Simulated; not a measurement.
# CH₃BClO radical: a spread of methods and bases, part 2 of 2

Gaussian basis; the settings change from run to run. Earlier steps stand in the parts before.

## (7) wB97M-V/6-31G*

Options: charge +1, multiplicity 1, atoms shaken by 0.03 Å, the search for lower states set to light.

File in.yaml:

```yaml
crystal:
  periodic: [false, false, false]
  atoms:
    - {symbol: C, position_ang: [0.228564, 0.788760, 0.010302]}
    - {symbol: O, position_ang: [-0.586687, -0.079072, -0.863012]}
    - {symbol: B, position_ang: [-0.673371, -1.414015, -0.597835]}
    - {symbol: Cl, position_ang: [0.031327, -2.400459, 0.735267]}
    - {symbol: H, position_ang: [0.632547, 0.275395, 0.862413]}
    - {symbol: H, position_ang: [-0.475464, 1.623787, 0.392438]}
    - {symbol: H, position_ang: [0.920148, 1.245961, -0.646285]}
basis:
  gaussian: {orbitals: "6-31G*"}
total_charge: 1
hamiltonian: {xc: {name: wB97M-V}}
scf: {lower_state_search: light}
output: {forces: true}
```

Command:

```
$ dft run in.yaml --threads 2 --pin off --events-out ev --progress --plain --max-ram 32768MiB --backend cpu
```

The program printed (excerpt; [...] marks lines left out):

```text
Functional definition: wB97M-V
  name "wB97M-V"
  cite "Mardirossian & Head-Gordon, J. Chem. Phys. 144, 214110 (2016) doi:10.1063/1.4952647"
  cite "Becke, J. Chem. Phys. 107, 8554 (1997) doi:10.1063/1.475007"
  cite "Vydrov & Van Voorhis, J. Chem. Phys. 133, 244103 (2010) doi:10.1063/1.3521275"
  # Of w^i u^j: cxij and so on, Table III.
[...]
  gx(w, u) = 1 - cx + cx01*u + cx10*w
  gss(w, u) = css00 + css04*u^4 + css10*w + css20*w^2 + css43*w^4*u^3
  gos(w, u) = cos00 + cos10*w + (cos20 + cos21*u)*w^2 + (cos60 + cos61*u)*w^6
[...]
      + integral(e_c_pw_mod_opposite_spin*gos(b97_w_opposite, b97_u_opposite)) + vv10(b, c)
675 factors; integrals over basis functions are off by at most 8.3e-4 eV
178 factors; integrals over basis functions are off by at most 4.8e-6 eV
[...]
mean field -16320.77174425 eV, -599.7772989847 hartree, gradient 6.5e-5 eV, S^2 0.000000; 0 other end points of the search recorded, 0 dependent functions left out
[...]
reference -16320.77177291 eV, -599.7773000378 hartree; 19, 19 occupied and 51, 51 virtual orbitals, 675 factors
Total energy: -16320.77177291 eV, -599.7773000378 hartree
Atom 0 at     0.228564     0.788760     0.010302 Å, force    -2.181352     2.356769     0.999807 eV/Å
Atom 1 at    -0.586687    -0.079072    -0.863012 Å, force    -1.276826    -5.913896     0.067928 eV/Å
Atom 2 at    -0.673371    -1.414015    -0.597835 Å, force     3.033713     4.521731     3.169383 eV/Å
Atom 3 at     0.031327    -2.400459     0.735267 Å, force    -1.919685     0.807143    -3.071532 eV/Å
Atom 4 at     0.632547     0.275395     0.862413 Å, force     0.365072    -0.514503     0.136600 eV/Å
Atom 5 at    -0.475464     1.623787     0.392438 Å, force     0.917344    -1.508534    -0.714015 eV/Å
Atom 6 at     0.920148     1.245961    -0.646285 Å, force     1.061735     0.251290    -0.588170 eV/Å
Dipole moment:    -0.141406     0.090414    -0.230998 e Å
```

Run time: 6 s. Hardware: 2 threads, shared host.

Largest force 6.300 eV/Å.

## (8) CCSD/6-31++G**

Options: multiplicity 4, coordinates scaled by 1.05.

File in.yaml:

```yaml
crystal:
  periodic: [false, false, false]
  atoms:
    - {symbol: C, position_ang: [0.195003, 0.821994, 0.005846]}
    - {symbol: O, position_ang: [-0.566600, -0.148212, -0.843477]}
    - {symbol: B, position_ang: [-0.710995, -1.506756, -0.621334]}
    - {symbol: Cl, position_ang: [0.002088, -2.467292, 0.785603]}
    - {symbol: H, position_ang: [0.667544, 0.298067, 0.908154]}
    - {symbol: H, position_ang: [-0.532232, 1.632112, 0.359063]}
    - {symbol: H, position_ang: [1.009451, 1.298582, -0.641839]}
basis:
  gaussian: {orbitals: "6-31++G**"}
magnetization: {spin_polarized: true, initial_magnetization: 3}
hamiltonian: {xc: {name: HF}}
correlation: {method: ccsd}
```

The command is unchanged.

The program printed (excerpt; [...] marks lines left out):

```text
Functional definition: HF
  name "HF"
  cite "Fock, Z. Phys. 61, 126 (1930) doi:10.1007/BF01340294"
  parent pbe
[...]
869 factors; integrals over basis functions are off by at most 8.6e-4 eV
[...]
mean field -16284.65131477 eV, -598.4498976848 hartree, gradient 2.6e-6 eV, S^2 3.763546; 16 other end points of the search recorded, 0 dependent functions left out
determinant -16284.65131477 eV, -598.4498976848 hartree, with singles and doubles -16298.72986578 eV, -598.9672748917 hartree
determinant -16283.89499539 eV, -598.4221034601 hartree, with singles and doubles -16298.54861224 eV, -598.9606139467 hartree
determinant -16283.79327173 eV, -598.4183651844 hartree, with singles and doubles -16298.38807948 eV, -598.9547144766 hartree
determinant -16283.71798515 eV, -598.4155984537 hartree, with singles and doubles -16297.94708635 eV, -598.9385082780 hartree
[...]
determinant -16284.65131477 eV, -598.4498976848 hartree, with singles and doubles -16298.79714775 eV, -598.9697474583 hartree
determinant -16283.89499539 eV, -598.4221034601 hartree, with singles and doubles -16298.69897096 eV, -598.9661395277 hartree
determinant -16283.79327173 eV, -598.4183651844 hartree, with singles and doubles -16298.41821616 eV, -598.9558219794 hartree
determinant -16283.54228732 eV, -598.4091416776 hartree, with singles and doubles -16298.75989330 eV, -598.9683783825 hartree
8 core orbitals not correlated: weight in the atoms' cores, before any rotation towards them, 1.000 or more for the frozen orbitals, at most 0.000 for the correlated occupied ones
reference -16284.65131477 eV, -598.4498976848 hartree; 13, 10 occupied and 77, 80 virtual orbitals, 869 factors
second order -12.69058109 eV of doubles, -0.00000000 eV of singles
cycle   1  -14.14582577 eV  change    7.2e-6 eV  update   4.5e-6
Total energy: -16298.79714054 eV, -598.9697471934 hartree
```

It took 6.3 min on 2 threads, shared host; peak memory 0.89 GiB.


## (9) rPW86-PBE/def2-SVP

This run has atoms shaken by 0.03 Å, D3(BJ) with three-body dispersion, high accuracy.

File in.yaml:

```yaml
crystal:
  periodic: [false, false, false]
  atoms:
    - {symbol: C, position_ang: [0.197557, 0.750431, 0.025601]}
    - {symbol: O, position_ang: [-0.519402, -0.186850, -0.776955]}
    - {symbol: B, position_ang: [-0.662389, -1.431159, -0.558063]}
    - {symbol: Cl, position_ang: [0.000720, -2.358949, 0.708884]}
    - {symbol: H, position_ang: [0.625913, 0.301232, 0.907348]}
    - {symbol: H, position_ang: [-0.472207, 1.607004, 0.381748]}
    - {symbol: H, position_ang: [0.937490, 1.233926, -0.611038]}
basis:
  gaussian: {orbitals: def2-SVP}
magnetization: {spin_polarized: true, initial_magnetization: 1}
hamiltonian: {xc: {name: rPW86-PBE}, dispersion: d3bjatm}
accuracy: high
```

Launched as before.

The program printed:

```text
Functional definition: rPW86-PBE
  name "rPW86-PBE"
  cite "Murray, Lee & Langreth, J. Chem. Theory Comput. 5, 2754 (2009) doi:10.1021/ct900365q"
  cite "Perdew, Burke & Ernzerhof, Phys. Rev. Lett. 77, 3865 (1996) doi:10.1103/PhysRevLett.77.3865"
  parent pbe
  exchange = rpw86_x
  correlation = pbe_c
1713 factors; integrals over basis functions are off by at most 3.5e-9 eV
mean field evaluation 1: about -16336.6683 eV, gradient 3.8e1 eV
mean field evaluation 2: about -16310.2596 eV, gradient 8.7e1 eV
mean field evaluation 4: about -16342.9930 eV, gradient 5.5e0 eV
mean field evaluation 8: about -16343.1224 eV, gradient 2.3e-1 eV
mean field evaluation 16: about -16343.1227 eV, gradient 3.1e-5 eV
mean field -16343.12269788 eV, -600.5986813807 hartree, gradient 1.6e-8 eV, S^2 0.752194; 0 other end points of the search recorded, 0 dependent functions left out
reference -16343.12270886 eV, -600.5986817840 hartree; 20, 19 occupied and 55, 56 virtual orbitals, 1713 factors
Total energy: -16343.25079688 eV, -600.6033889319 hartree
```

Wall time 16 s (2 threads, shared host).

⟨S²⟩ 0.752.

## (10) r2SCAN0/def2-SVPD

Options: atoms shaken by 0.08 Å, D3(BJ) dispersion, the search for lower states set to light.

File in.yaml:

```yaml
crystal:
  periodic: [false, false, false]
  atoms:
    - {symbol: C, position_ang: [0.222616, 0.761057, 0.010224]}
    - {symbol: O, position_ang: [-0.551835, -0.199988, -0.886138]}
    - {symbol: B, position_ang: [-0.660533, -1.526057, -0.662021]}
    - {symbol: Cl, position_ang: [0.093454, -2.465741, 0.789631]}
    - {symbol: H, position_ang: [0.599843, 0.369999, 0.886158]}
    - {symbol: H, position_ang: [-0.537248, 1.571217, 0.303791]}
    - {symbol: H, position_ang: [0.931299, 1.200614, -0.604919]}
basis:
  gaussian: {orbitals: def2-SVPD}
magnetization: {spin_polarized: true, initial_magnetization: 1}
hamiltonian: {xc: {name: r2SCAN0}, dispersion: d3bj}
scf: {lower_state_search: light}
```

Same command.

The program printed (excerpt; [...] marks lines left out):

```text
Warning: the engine holds no damping parameters fitted to this dispersion correction and functional, so the run takes those fitted to r2scan0 beside the three-body term, which d3bj leaves out (hamiltonian.dispersion, under Limitations)
Functional definition: r2SCAN0
  name "r2SCAN0"
  cite "Bursch, Neugebauer, Ehlert & Grimme, J. Chem. Phys. 156, 134105 (2022) doi:10.1063/5.0086040"
  cite "Furness, Kaplan, Ning, Perdew & Sun, J. Phys. Chem. Lett. 11, 8208 (2020) doi:10.1021/acs.jpclett.0c02405"
  cite "Furness, Kaplan, Ning, Perdew & Sun, J. Phys. Chem. Lett. 11, 9248 (2020) doi:10.1021/acs.jpclett.0c03077"
  parent r2scan
[...]
991 factors; their error is unknown
[...]
mean field -16321.70197042 eV, -599.8114841659 hartree, gradient 8.8e-5 eV, S^2 0.755054; 0 other end points of the search recorded, 0 dependent functions left out
reference -16321.70198867 eV, -599.8114848367 hartree; 20, 19 occupied and 94, 95 virtual orbitals, 991 factors
Total energy: -16321.74111500 eV, -599.8129227029 hartree
```

Run time: 11 s. Hardware: 2 threads, shared host.

⟨S²⟩ 0.755.

## (11) The runs in one table

| level | charge | multiplicity | geometry | functions | energy (eV) | time |
| --- | --- | --- | --- | --- | --- | --- |
| PBE-QIDH/STO-3G | 0 | 4 | shaken | 27 | -16124.230 | 2.6 s |
| wB97/def2-mTZVPP | 0 | 4 | shaken | 104 | -16323.176 | 49 s |
| BCCD(T)/pcseg-2 | 0 | 2 | shaken | 166 | -16313.876 | 21 s |
| B97M-V/cc-pVDZ | 0 | 4 | relaxed | 75 | -16321.982 | 17 s |
| HSE06/aug-pcseg-2 | 0 | 2 | relaxed | 257 | -16325.075 | 25 s |
| wB97M-V/6-31G* | 1 | 1 | shaken | 70 | -16320.772 | 6 s |
| CCSD/6-31++G** | 0 | 4 | scaled | 98 | -16298.797 | 6.3 min |
| rPW86-PBE/def2-SVP | 0 | 2 | shaken | 75 | -16343.251 | 16 s |
| r2SCAN0/def2-SVPD | 0 | 2 | shaken | 114 | -16321.741 | 11 s |

## (12) Outcome

What follows sums up all 2 parts.

```
quantity                    value
    runs                        9
quickest   PBE-QIDH/STO-3G, 2.6 s
 slowest  CCSD/6-31++G**, 6.3 min
```

In words: The runs differ in state or geometry as well as level, so their energies can't be set against each other. Run time spans a factor of 144, from PBE-QIDH/STO-3G to CCSD/6-31++G**. The jobs differ in tasks and options as well as level. At the PBE0-D4/def2-TZVP geometry and in the same state, runs without warnings or point charges leave forces up to 0.10 eV/Å (HSE06/aug-pcseg-2).

Hardware used for the timed runs behind this: 2 threads (processor not recorded), plus one NVIDIA H100 GPU for one of the runs. Some GPUs were shared with other jobs. The program was a development build.
